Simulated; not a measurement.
# ScB2P3: a trial structure relaxed, part 3 of 3

The task: take a trial cell of ScB2P3 to zero force and stress.

DFT PBE, scalar-relativistic, plane waves, PAW. Earlier steps stand in the parts before.

## (6) Variant: hubbard.sites [{species: Sc, l: d, u_eff: 5.0}], hubbard.double_counting fll, n_extra_bands 16

Contents of input.yaml:

```yaml
crystal:
  lattice:
    - [5.3837972594, 0.0, 0.0]
    - [-2.6918986297, 4.6625051955, 0.0]
    - [0.0, 0.0, 2.9779917114]
  atoms:
    - { symbol: Sc, position: [0.0, 0.0, 0.5] }
    - { symbol: B, position: [0.6666666667, 0.3333333333, 0.5] }
    - { symbol: B, position: [0.3333333333, 0.6666666667, 0.5] }
    - { symbol: P, position: [0.5, 0.5, 0.0] }
    - { symbol: P, position: [0.5, 0.0, 0.0] }
    - { symbol: P, position: [0.0, 0.5, 0.0] }
basis:
  ecutwfc: 420
kpoints:
  mp_grid: { grid: [12, 12, 12] }
hamiltonian:
  xc: pbe
  hubbard: { sites: [{ species: Sc, l: d, u_eff: 5.0 }], double_counting: fll }
scf:
  occupations: { method: gaussian, width: 0.1 }
  n_extra_bands: 16
output:
  forces: true
  eigenvalues: true
  stress: true
```

Launch:

```bash
$ dft run input.yaml --threads 1 --pin off --max-ram 2560MiB --backend cpu --events-out ev --progress --plain --runs-dir out
```

Output (excerpt; [...] marks lines left out):

```text
Warning: RAYON_NUM_THREADS=1 ignored (pool sized by the plan → 1); use --threads N
Sc: projections on atomic orbitals take those of the free atom [Ne] 3s2 3p6 3d1 4s2, of charge +0.00 (hamiltonian.pseudopotentials.projection_atoms); the dataset's partial waves leave at most 3.7e-7 of an orbital's norm unspanned inside its sphere
[...]
  atom   3  B      0.00000000     0.00000000    -0.00000000
  atom   4  P      0.00000000    -0.00000000     0.00000000
  atom   5  P     -0.00000000     0.00000000     0.00000000
  atom   6  P      0.00000000     0.00000000     0.00000000
[...]
--- Stress (GPa, compression-positive) ---
        4.244522       0.000000       0.000000
        0.000000       4.244522       0.000000
        0.000000       0.000000       2.840077
  P = ⅓ Tr σ = 3.7764 GPa (37.764 kbar)
--- Band table (eV; the first three rows and the last of 133) ---
[...]
Occupation matrices written to <dir>
```

Run time: 45 s. Hardware: 1 thread of Intel Xeon at 2.50GHz (Skylake/Cascade Lake), shared host; peak memory 0.69 GiB.

| run | ending | energy change | pressure (GPa) | gap (eV) | force (eV/Å) | cycles | time |
| --- | --- | --- | --- | --- | --- | --- | --- |
| step 5 | converged | 0 | 0.0 | 0.00 | 0.00 | - | 3.3 min |
| variant | converged | +591.2 meV/atom (U changed: no physical gain or loss) | 3.8 | 0.00 | 0.00 | 9 | 45 s |

Changing the Hubbard U and band count moves the energy by +591.2 meV/atom, and the pressure goes from 0.0 to 3.8 GPa. The U term adds an energy of its own, so the shift says nothing about which run is better.

## (7) Summary of results

The summary covers parts 1 to 3. Changes of volume or cell count from the first structure of part 1.

```
                              quantity                                                                       value
symmetry at the end (tolerance 0.05 Å)                                                space group P6/mmm (No. 191)
                     conventional cell  a = 5.384 Å, b = 5.384 Å, c = 2.978 Å, α = 90.00°, β = 90.00°, γ = 120.00°
                                volume                                                               12.46 Å³/atom
     energy over the elements, black P                                                               +0.37 eV/atom
                       gap on the mesh                                                                none (metal)
```

In words: The symmetry goes from space group P6mm (No. 183) to space group P6/mmm (No. 191), and the volume per atom shrinks by 14.4 % from the first guess. The formation energy is positive, so the separate elements lie lower. No finished test with a distortion of lower symmetry is shown, so the end may be a saddle point. Other magnetic orders were not searched.
